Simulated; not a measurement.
# CaPd3O4: structure and electronic properties, part 2 of 3

Aim: for CaPd3O4, relax cell and atoms and compute bands, density of states and charges.

DFT LDA, scalar-relativistic, plane waves, PAW. The steps go on from the part before.

### Step 4. The relaxation

The input, input.yaml:

```yaml
crystal:
  lattice:
    - [5.6642001838, 0.0, 0.0]
    - [0.0, 5.6642001838, 0.0]
    - [0.0, 0.0, 5.6642001838]
  atoms:
    - { symbol: Ca, position: [0.0, 0.0, 0.0] }
    - { symbol: Ca, position: [0.5, 0.5, 0.5] }
    - { symbol: Pd, position: [0.25, 0.0, 0.5] }
    - { symbol: Pd, position: [0.5, 0.75, 0.0] }
    - { symbol: Pd, position: [0.75, 0.0, 0.5] }
    - { symbol: Pd, position: [0.5, 0.25, 0.0] }
    - { symbol: Pd, position: [0.0, 0.5, 0.75] }
    - { symbol: Pd, position: [0.0, 0.5, 0.25] }
    - { symbol: O, position: [0.25, 0.25, 0.25] }
    - { symbol: O, position: [0.25, 0.75, 0.75] }
    - { symbol: O, position: [0.75, 0.75, 0.25] }
    - { symbol: O, position: [0.75, 0.25, 0.75] }
    - { symbol: O, position: [0.75, 0.75, 0.75] }
    - { symbol: O, position: [0.75, 0.25, 0.25] }
    - { symbol: O, position: [0.25, 0.25, 0.75] }
    - { symbol: O, position: [0.25, 0.75, 0.25] }
basis:
  ecutwfc: 420
kpoints:
  mp_grid: { grid: [6, 6, 6] }
hamiltonian:
  xc: lda
scf:
  occupations: { method: gaussian, width: 0.1 }
output:
  forces: true
  stress: true
  eigenvalues: true
relax:
  adjacent_minimum: "off"
  f_tol: 0.005
  max_steps: 80
  cell: { stress_tol: 0.05 }
```

Launch:

```
dft run input.yaml --threads 4 --pin off --max-ram 10240MiB --backend cpu --events-out ev --progress --plain --runs-dir out
```

What it wrote:

```text
Warning: RAYON_NUM_THREADS=4 ignored (pool sized by the plan → 4); use --threads N
Engine: dft, aarch64-unknown-linux-gnu
Pseudopotentials: kind: paw
Pseudopotential: Ca, paw, valence charge 10, recommended cutoff 420 eV (normal), Ca.paw
Pseudopotential: Pd, paw, valence charge 18, recommended cutoff 420 eV (normal), Pd.paw
Pseudopotential: O, paw, valence charge 6, recommended cutoff 420 eV (normal), O.paw
Functional definition: SPW92
  exchange = slater_x
  correlation = pw_c
Crystal: 16 atoms, lattice volume = 181.725 Å³
Basis set: ecut = 420 eV, 3575 PW (Γ)
Bands: 106, of which v1, the nominal top of the filled ones, is band 88 counted from 1 (87 counted from 0)
Symmetry: 48 space group operations
Space group: Pm-3n (ITA 223), of the structure as read, at distance tolerance 5.7e-5 Å
k-points: 20 of 216
Non-local potential: Ca, projectors of the file, l = 0: 3, l = 1: 2, l = 2: 2
Non-local potential: Pd, projectors of the file, l = 0: 2, l = 1: 2, l = 2: 2, l = 3: 1
Non-local potential: O, projectors of the file, l = 0: 2, l = 1: 2, l = 2: 1
PAW form: soft (Blöchl's): semilocal exchange-correlation on the pseudo side does not see the compensation charge
PAW frozen core: Ca, regenerated for the run's functional, and the local potential with it (the file was generated under x = pbe(κ = 0.804, μ = 0.2195149727645171), c = pbe(β = 0.06672455060314922))
PAW frozen core: Pd, regenerated for the run's functional, and the local potential with it (the file was generated under x = pbe(κ = 0.804, μ = 0.2195149727645171), c = pbe(β = 0.06672455060314922))
PAW frozen core: O, regenerated for the run's functional, and the local potential with it (the file was generated under x = pbe(κ = 0.804, μ = 0.2195149727645171), c = pbe(β = 0.06672455060314922))
PAW one-centre angular grid: Ca, 110 points (default); XC on 64 Gauss nodes
PAW one-centre angular grid: Pd, 590 points (default); XC on 64 Gauss nodes
PAW one-centre angular grid: O, 110 points (default); XC on 64 Gauss nodes
Initial density: superposition of atomic densities (neutral atoms: chi_scale 0, normalization atom), corrected by the library's trained network
Initial wavefunctions: pseudopotential atomic-orbital guess
Functional: x = slater, c = lda
SCF iter   1: F=—  HF=-49055.438666 eV  |F-HF|=—  |Δ(HF+E_count)|=         —  Δρ=1.90e-2  dr2=4.26e-1  ethr=1.77e-3  ⟨swp⟩=5.8  Hψ=7999  notcnv=0  defer=63
preconditioner: auto → Kerker (q_TF=auto, 2.714 Å⁻¹)  [metal: Δε(μ)=0.090 eV  Ē_g=11.540 eV  σ=0.100 eV  W_gap=0.42  n_scr=56 (ndim 8)  ℏωp=30.7 eV  f_vac=0.000  D(μ)=1.82/eV (n_scr^D=6)]
SCF iter   2: F=—  HF=-49055.324564 eV  |F-HF|=—  |Δ(HF+E_count)|=   1.14e-1  Δρ=7.66e-3  dr2=7.80e-2  ethr=2.42e-4  ⟨swp⟩=3.0  Hψ=3680  notcnv=0  defer=141
SCF iter   3: F=—  HF=-49055.301089 eV  |F-HF|=—  |Δ(HF+E_count)|=   2.35e-2  Δρ=1.62e-3  dr2=3.61e-3  ethr=4.43e-5  ⟨swp⟩=2.0  Hψ=2933  notcnv=0  defer=141
SCF iter   4: F=—  HF=-49055.300335 eV  |F-HF|=—  |Δ(HF+E_count)|=   7.54e-4  Δρ=3.23e-4  dr2=3.19e-4  ethr=2.05e-6  ⟨swp⟩=2.2  Hψ=3001  notcnv=0  defer=141
SCF iter   5: F=—  HF=-49055.300262 eV  |F-HF|=—  |Δ(HF+E_count)|=   7.34e-5  Δρ=1.23e-4  dr2=5.94e-5  ethr=1.81e-7  ⟨swp⟩=2.0  Hψ=2612  notcnv=0  defer=141
SCF iter   6: F=—  HF=-49055.300233 eV  |F-HF|=—  |Δ(HF+E_count)|=   2.89e-5  Δρ=4.49e-5  dr2=6.59e-6  ethr=3.38e-8  ⟨swp⟩=2.0  Hψ=2801  notcnv=0  defer=141
SCF iter   7: F=—  HF=-49055.300230 eV  |F-HF|=—  |Δ(HF+E_count)|=   2.68e-6  Δρ=1.54e-5  dr2=7.28e-7  ethr=3.75e-9  ⟨swp⟩=2.0  Hψ=2942  notcnv=0  defer=141
SCF iter   8: F=-49055.300230 eV  HF=-49055.300230 eV  |F-HF|=4.61e-9  |Δ(HF+E_count)|=   1.93e-7  Δρ=3.51e-6  dr2=2.45e-8  ethr=5.68e-11  ⟨swp⟩=9.7  Hψ=9369  notcnv=0
SCF 1 converged in 8 iterations: F = -49055.300230 eV  dr2 = 2.45e-8
relax step   1: F+E_penalty+E_count = -49055.30022981 eV  Δ(F+E_penalty+E_count) = +0.000e0 eV  max|allowed force component| = 6.469e-18 eV/Å  Δτ_max = 0.0000 Å  P = +0.089 GPa  Ω = 181.725 Å³  (8 SCF iters, dr2 threshold 1.00e-7 eV, accepted)
Crystal: 16 atoms, lattice volume = 181.794 Å³
Initial density: handed on by an earlier stage of this run
Initial wavefunctions: those handed on with the density
iter 1 solved again at ethr=6.73e-9 eV; its pass at ethr=3.10e-3 eV (dr2=1.18e-5 eV) is discarded
SCF iter   1: F=—  HF=-49055.299930 eV  |F-HF|=—  |Δ(HF+E_count)|=         —  Δρ=8.17e-5  dr2=1.28e-5  ethr=6.73e-9  ⟨swp⟩=2.2  Hψ=7692  notcnv=0
preconditioner: auto → Kerker (q_TF=auto, 2.714 Å⁻¹)  [metal: Δε(μ)=0.092 eV  Ē_g=11.595 eV  σ=0.100 eV  W_gap=0.44  n_scr=56 (ndim 8)  ℏωp=30.7 eV  f_vac=0.000  D(μ)=1.98/eV (n_scr^D=6)]
SCF iter   2: F=—  HF=-49055.299928 eV  |F-HF|=—  |Δ(HF+E_count)|=   2.22e-6  Δρ=3.69e-5  dr2=3.78e-6  ethr=6.73e-9  ⟨swp⟩=1.0  Hψ=2120  notcnv=0
SCF iter   3: F=—  HF=-49055.299927 eV  |F-HF|=—  |Δ(HF+E_count)|=   1.04e-6  Δρ=1.05e-5  dr2=5.54e-7  ethr=2.15e-9  ⟨swp⟩=2.0  Hψ=3052  notcnv=0
SCF iter   4: F=—  HF=-49055.299926 eV  |F-HF|=—  |Δ(HF+E_count)|=   2.36e-7  Δρ=3.56e-6  dr2=3.84e-8  ethr=3.15e-10  ⟨swp⟩=2.0  Hψ=3144  notcnv=0
iter 5 did not close the SCF: its close was put off for the readings that it lacked (scf_convergence_deferred on its scf_iter line)
SCF iter   5: F=-49055.299926 eV  HF=-49055.299926 eV  |F-HF|=2.47e-9  |Δ(HF+E_count)|=   1.47e-8  Δρ=1.45e-6  dr2=3.65e-9  ethr=2.18e-11  ⟨swp⟩=2.0  Hψ=3016  notcnv=0
SCF iter   6: F=-49055.299926 eV  HF=-49055.299926 eV  |F-HF|=7.28e-11  |Δ(HF+E_count)|=   1.07e-9  Δρ=3.57e-7  dr2=2.41e-10  ethr=2.07e-12  ⟨swp⟩=2.0  Hψ=6420  notcnv=0
SCF 2 converged in 6 iterations: F = -49055.299926 eV  dr2 = 2.41e-10
relax step   2: F+E_penalty+E_count = -49055.29992638 eV  Δ(F+E_penalty+E_count) = +3.034e-4 eV  max|allowed force component| = 2.255e-17 eV/Å  Δτ_max = 0.0000 Å  P = +0.008 GPa  Ω = 181.794 Å³  energy of the carried Pulay correction = -3.240e-4 eV  (6 SCF iters, dr2 threshold 1.97e-8 eV, accepted)
Initial wavefunctions: pseudopotential atomic-orbital guess (no wavefunctions were taken with the density)
iter 1 solved again at ethr=1.02e-7 eV; its pass at ethr=3.10e-3 eV (dr2=1.80e-4 eV) is discarded
SCF iter   1: F=—  HF=-49055.299927 eV  |F-HF|=—  |Δ(HF+E_count)|=         —  Δρ=6.37e-7  dr2=5.21e-10  ethr=1.02e-7  ⟨swp⟩=3.0  Hψ=13841  notcnv=0
eigensolver tolerance schedule: the retry pair's looser diagonalisation over-reported the residual by 345918.27 of it (diagonalisation noise at an unbounded share of the residual, at the tolerance the schedule requests for it); recorded, not acted on — ethr = c·dr2/N_el stays at c = 1.0e-1
SCF iter   2: F=—  HF=-49055.299926 eV  |F-HF|=—  |Δ(HF+E_count)|=   9.85e-7  Δρ=3.29e-7  dr2=1.69e-10  ethr=1.00e-12  ⟨swp⟩=3.2  Hψ=5463  notcnv=0
iter 3 did not close the SCF: its close was put off for the readings that it lacked (scf_convergence_deferred on its scf_iter line)
SCF iter   3: F=-49055.299926 eV  HF=-49055.299926 eV  |F-HF|=7.28e-12  |Δ(HF+E_count)|=  2.18e-11  Δρ=1.99e-7  dr2=7.89e-11  ethr=1.00e-12  ⟨swp⟩=1.0  Hψ=2120  notcnv=0
iter 4 did not close the SCF: its close was put off for the readings that it lacked (scf_convergence_deferred on its scf_iter line)
SCF iter   4: F=-49055.299926 eV  HF=-49055.299926 eV  |F-HF|=1.46e-11  |Δ(HF+E_count)|=  7.28e-12  Δρ=1.09e-7  dr2=1.45e-11  ethr=1.00e-12  ⟨swp⟩=1.0  Hψ=2120  notcnv=0
iter 5 did not close the SCF: its close was put off for the readings that it lacked (scf_convergence_deferred on its scf_iter line)
SCF iter   5: F=-49055.299926 eV  HF=-49055.299926 eV  |F-HF|=2.91e-11  |Δ(HF+E_count)|=  1.46e-11  Δρ=5.15e-8  dr2=3.70e-12  ethr=1.00e-12  ⟨swp⟩=1.0  Hψ=2120  notcnv=0
iter 6 did not close the SCF: its close was put off for the readings that it lacked (scf_convergence_deferred on its scf_iter line)
SCF iter   6: F=-49055.299926 eV  HF=-49055.299926 eV  |F-HF|=0.00e0  |Δ(HF+E_count)|=  2.91e-11  Δρ=1.69e-8  dr2=4.76e-13  ethr=1.00e-12  ⟨swp⟩=1.0  Hψ=2120  notcnv=0
SCF iter   7: F=-49055.299926 eV  HF=-49055.299926 eV  |F-HF|=0.00e0  |Δ(HF+E_count)|=  1.46e-11  Δρ=5.30e-9  dr2=4.96e-14  ethr=1.00e-12  ⟨swp⟩=1.4  Hψ=4461  notcnv=0
SCF 3 converged in 7 iterations: F = -49055.299926 eV  dr2 = 4.96e-14
relax step   3: F+E_penalty+E_count = -49055.29992638 eV  Δ(F+E_penalty+E_count) = -5.821e-11 eV  max|allowed force component| = 2.533e-17 eV/Å  Δτ_max = 0.0000 Å  P = +0.010 GPa  Ω = 181.794 Å³  stress off target by 1.03e-2 GPa  SCF on the basis re-selected at this cell (its energy is not comparable with the rows above)  (7 SCF iters)
basis re-selected at this cell: Δ(F+E_penalty+E_count) = -5.821e-11 eV, ΔP = +0.003 GPa vs the last step (what re-selecting the basis moved, of the pressure what is left beyond the Pulay correction that the steps carried, after the strain that the cell walked since its last selection, with what the two solves' SCF thresholds leave and, on support functions, any second-order correction that the steps lacked; it is no measure of the basis error at this ecutwfc). This SCF's stress stands 1.03e-2 GPa from its target on what of the cell is left free (relax.cell.stress_tol is 5.00e-2 GPa) and its largest allowed force component is 2.53e-17 eV/Å (relax.f_tol is 5.00e-3 eV/Å): within both
SCF converged after 7 iterations
Free energy (F): -49055.299926 eV
Harris-Foulkes:  -49055.299926 eV  (|F-HF|=0.00e0)
Internal energy: -49055.290030 eV  (E = F + TS)
E sigma→0 (E₀):  -49055.294978 eV
Entropy (-TS):   -0.009896 eV (-0.618 meV/atom)
Fermi energy:    14.681111 eV
--- Per-component energies (eV) ---
  E_band       = -1356.118146
  E_kinetic    = 5028.179073
  E_local      = -15943.267037  (includes V_loc(G=0)·N_el)
  E_nonlocal   = 1874.391361
  E_hartree    = 6224.171575
  E_xc         = -1857.437476
  E_vxc        = -2355.125922  (∫ρ·V_xc dr)
  E_paw        = -24541.494126  (= ΣΔE_a)
  E_vpaw       = -2408.659576  (= ΣTr[D̂ρ^β])
  E_aug_tail   = 0.020813  (compensation charges beyond the density's cutoff)
  E_ewald      = -19845.280318
  E_core_change = 5.426106  (= ΣΔE_core)
  E_smearing   = -0.009896  (= −TS)
  E_closure    = -0.000000  (closes the sum)
  Σ components = -49055.299926   (vs F -49055.299926, Δ=0.00e0)
--- Forces (eV/Å), atoms counted from 1 ---
  atom   1  Ca     0.00000000     0.00000000     0.00000000
  atom   2  Ca    -0.00000000    -0.00000000    -0.00000000
  atom   3  Pd    -0.00000000     0.00000000    -0.00000000
  atom   4  Pd     0.00000000    -0.00000000     0.00000000
  atom   5  Pd    -0.00000000     0.00000000     0.00000000
  atom   6  Pd     0.00000000     0.00000000     0.00000000
  atom   7  Pd    -0.00000000     0.00000000     0.00000000
  atom   8  Pd     0.00000000     0.00000000    -0.00000000
  atom   9  O      0.00000000     0.00000000    -0.00000000
  atom  10  O     -0.00000000    -0.00000000    -0.00000000
  atom  11  O      0.00000000    -0.00000000     0.00000000
  atom  12  O     -0.00000000     0.00000000     0.00000000
  atom  13  O     -0.00000000    -0.00000000     0.00000000
  atom  14  O      0.00000000     0.00000000     0.00000000
  atom  15  O     -0.00000000     0.00000000    -0.00000000
  atom  16  O      0.00000000    -0.00000000    -0.00000000
  max |Σ_I F_I| component: 7.52e-18 eV/Å
--- Stress (GPa, compression-positive) ---
        0.010271      -0.000000      -0.000000
        0.000000       0.010271       0.000000
       -0.000000       0.000000       0.010271
  P = ⅓ Tr σ = 0.0103 GPa (0.103 kbar)
--- Band table (eV; the first three rows and the last of 20) ---
  k-point 0: bands = ["-70.2661", "-70.2639", "-70.2639", "-70.2529", "-70.2529", "-70.2529", "-36.2882", "-36.2882", "-36.2882", "-36.2659", "-36.2659", "-36.2659", "-36.2600", "-36.2600", "-36.2600", "-36.2541", "-36.2541", "-36.2541", "-35.7168", "-35.7168", "-35.7092", "-35.5589", "-35.5589", "-35.5589", "-24.4777", "-24.4736", "-6.3013", "-6.3013", "-6.3013", "-5.8822", "-5.8822", "-5.8822", "-5.1113", "-4.0908", "-3.9811", "-3.9811", "-3.9811", "-3.6680", "-3.6680", "-3.6680", "6.6530", "6.6530", "7.2891", "7.4838", "7.4838", "7.4838", "7.5699", "7.5699", "8.1576", "8.1576", "8.1576", "8.1728", "8.1728", "8.1728", "9.3965", "9.3965", "9.3965", "10.1295", "10.1675", "10.1675", "10.6732", "10.6732", "10.6732", "11.2048", "11.2048", "11.2048", "11.3324", "11.3324", "11.3324", "11.7649", "11.7649", "11.7669", "11.7669", "11.7669", "12.1041", "12.5179", "12.5179", "12.5179", "13.4643", "13.4643", "13.4643", "13.5898", "13.5898", "13.5898", "13.7361", "13.9381", "14.8049", "14.8049", "14.8049", "16.5391", "16.5391", "16.5391", "16.8432", "16.8432", "17.1408", "17.1408", "17.2145", "20.1398", "20.1398", "20.3169", "20.3169", "20.3169", "20.9811", "21.2654", "21.2654", "21.2654"]
  k-point 1: bands = ["-70.2658", "-70.2640", "-70.2633", "-70.2537", "-70.2529", "-70.2529", "-36.2884", "-36.2884", "-36.2863", "-36.2667", "-36.2667", "-36.2651", "-36.2619", "-36.2584", "-36.2584", "-36.2549", "-36.2546", "-36.2546", "-35.7164", "-35.7133", "-35.7027", "-35.5693", "-35.5589", "-35.5589", "-24.4774", "-24.4738", "-6.2923", "-6.2766", "-6.2766", "-5.9580", "-5.9135", "-5.9135", "-4.9739", "-4.0836", "-3.9906", "-3.9906", "-3.9885", "-3.7541", "-3.6493", "-3.6493", "6.6854", "6.7611", "7.2916", "7.4276", "7.4276", "7.4652", "7.5180", "7.5985", "7.9784", "7.9784", "8.1147", "8.3851", "8.5780", "8.5780", "9.2165", "9.2165", "9.4261", "9.9930", "10.1639", "10.1737", "10.5462", "10.5462", "10.6878", "11.0219", "11.0884", "11.0884", "11.3310", "11.5229", "11.5229", "11.7128", "11.7945", "11.8608", "11.8608", "11.8706", "11.9611", "12.5898", "12.5898", "12.6362", "13.2238", "13.4143", "13.4143", "13.5461", "13.5461", "13.5614", "13.8666", "14.0691", "14.2144", "14.7673", "14.7673", "16.3411", "16.5030", "16.5030", "17.1059", "17.1507", "17.1595", "17.3740", "17.4593", "20.0525", "20.0894", "20.3191", "20.3946", "20.3946", "20.4847", "21.1511", "21.3172", "21.3172"]
  k-point 2: bands = ["-70.2652", "-70.2643", "-70.2615", "-70.2558", "-70.2529", "-70.2529", "-36.2890", "-36.2890", "-36.2812", "-36.2672", "-36.2672", "-36.2671", "-36.2630", "-36.2570", "-36.2565", "-36.2565", "-36.2555", "-36.2555", "-35.7155", "-35.7132", "-35.6754", "-35.5979", "-35.5589", "-35.5589", "-24.4765", "-24.4744", "-6.2607", "-6.2082", "-6.2082", "-6.0900", "-5.9950", "-5.9950", "-4.6692", "-4.0636", "-4.0087", "-4.0069", "-4.0069", "-3.9890", "-3.6152", "-3.6152", "6.7607", "6.8666", "7.3025", "7.3025", "7.3510", "7.4113", "7.5467", "7.8513", "8.0026", "8.0899", "8.0899", "8.7651", "8.7651", "8.7918", "9.1482", "9.1482", "9.2957", "9.4100", "10.1939", "10.2089", "10.3313", "10.3313", "10.7696", "10.7696", "10.7793", "11.2960", "11.3510", "11.4520", "11.5966", "11.8029", "11.8029", "11.8636", "12.0402", "12.0777", "12.0777", "12.7711", "12.7762", "12.7762", "13.0006", "13.0913", "13.3190", "13.3190", "13.4290", "13.4290", "13.5746", "13.8087", "14.5867", "14.6667", "14.6667", "15.8261", "16.4340", "16.4340", "17.1911", "17.1976", "17.7571", "18.0651", "18.1637", "19.5174", "19.8040", "19.8792", "20.6084", "20.6084", "20.7185", "20.8925", "21.1271", "21.2354"]
  k-point 19: bands = ["-70.2588", "-70.2588", "-70.2588", "-70.2588", "-70.2588", "-70.2588", "-36.2862", "-36.2862", "-36.2670", "-36.2670", "-36.2670", "-36.2670", "-36.2670", "-36.2670", "-36.2577", "-36.2577", "-36.2577", "-36.2577", "-35.6368", "-35.6368", "-35.6368", "-35.6368", "-35.6368", "-35.6368", "-24.4748", "-24.4748", "-6.1457", "-6.1457", "-6.1457", "-6.1457", "-6.1457", "-6.1457", "-4.0244", "-4.0244", "-4.0244", "-4.0244", "-4.0244", "-4.0244", "-3.8892", "-3.8892", "6.9753", "6.9753", "6.9753", "6.9753", "6.9753", "6.9753", "8.9327", "8.9327", "8.9327", "8.9327", "8.9327", "8.9327", "9.2254", "9.2254", "9.2254", "9.2254", "9.3244", "9.3244", "9.4790", "9.4790", "9.4790", "9.4790", "9.4790", "9.4790", "11.5526", "11.5526", "11.5526", "11.5526", "11.5526", "11.5526", "12.5673", "12.5673", "12.5673", "12.5673", "12.6614", "12.6614", "12.6614", "12.6614", "12.6614", "12.6614", "13.1176", "13.1176", "13.1176", "13.1176", "13.1176", "13.1176", "13.2527", "13.2527", "15.7285", "15.7285", "15.7285", "15.7285", "15.7285", "15.7285", "19.8950", "19.8950", "19.8950", "19.8950", "20.5953", "20.5953", "20.5953", "20.5953", "20.5953", "20.5953", "21.3706", "21.3706"]
--- Relaxed structure (2 steps of the walk, 2 accepted, 1 SCFs on fresh bases) ---
  F+E_penalty+E_count = -49055.29992638 eV   max|allowed force component| = 2.533e-17 eV/Å   (the final SCF, on the basis selected at the relaxed cell)
  cell:  # Å, volume = 181.7940 Å³
    - [5.664912128072332, 0.0, -5.516986819859269e-36]
    - [0.0, 5.664912128072332, 0.0]
    - [-5.516986819859269e-36, 0.0, 5.664912128072332]
  atoms:
    - { symbol: Ca, position: [-5.3570542220612634e-36, 2.8224149310446743e-36, 1.394605024751486e-36] }
    - { symbol: Ca, position: [0.5, 0.5, 0.5] }
    - { symbol: Pd, position: [0.25, 1.0514879154872314e-36, 0.5] }
    - { symbol: Pd, position: [0.5, 0.7500000000000001, 8.633269200842534e-37] }
    - { symbol: Pd, position: [0.7500000000000001, -5.3238493405195614e-36, 0.5] }
    - { symbol: Pd, position: [0.5, 0.25, 5.091415169727649e-37] }
    - { symbol: Pd, position: [1.7266538401685068e-36, 0.5, 0.7500000000000001] }
    - { symbol: Pd, position: [1.7266538401685065e-36, 0.5, 0.25] }
    - { symbol: O, position: [0.25, 0.25, 0.25] }
    - { symbol: O, position: [0.25, 0.7500000000000001, 0.7500000000000001] }
    - { symbol: O, position: [0.7500000000000001, 0.7500000000000001, 0.25] }
    - { symbol: O, position: [0.7500000000000001, 0.25, 0.7500000000000001] }
    - { symbol: O, position: [0.7500000000000001, 0.7500000000000001, 0.7500000000000001] }
    - { symbol: O, position: [0.7500000000000001, 0.25, 0.25] }
    - { symbol: O, position: [0.25, 0.25, 0.7500000000000001] }
    - { symbol: O, position: [0.25, 0.7500000000000001, 0.25] }
```

Wall time 42 s (4 threads of Arm Neoverse N1, shared host); peak memory 0.81 GiB.

Relaxation path:

```csv
step,E - E(step 1) (eV/cell),largest force component (eV/Å),pressure (GPa),volume (Å³)
1,0.0000,0.0000,0.09,181.73
2,0.0003,0.0000,0.01,181.79
3,0.0003,0.0000,0.01,181.79
```

Step 1 is the start. Step 3 repeats the geometry before it on a plane-wave basis chosen anew for that cell, so its energy need not be comparable with the rows above.

|  | before | after | change |
| --- | --- | --- | --- |
| a (Å) | 5.664 | 5.665 | 0.0 % |
| b (Å) | 5.664 | 5.665 | 0.0 % |
| c (Å) | 5.664 | 5.665 | 0.0 % |
| volume (Å³/atom) | 11.36 | 11.36 | 0.0 % |
| shortest distance (Å) | 2.003 | 2.003 | 0.0 % |
| space group (0.01 Å) | Pm-3n | Pm-3n | same |

The run keeps the 48 symmetry operations of the start, so it could not have lowered the symmetry.

(Continued in part 3 of 3.)
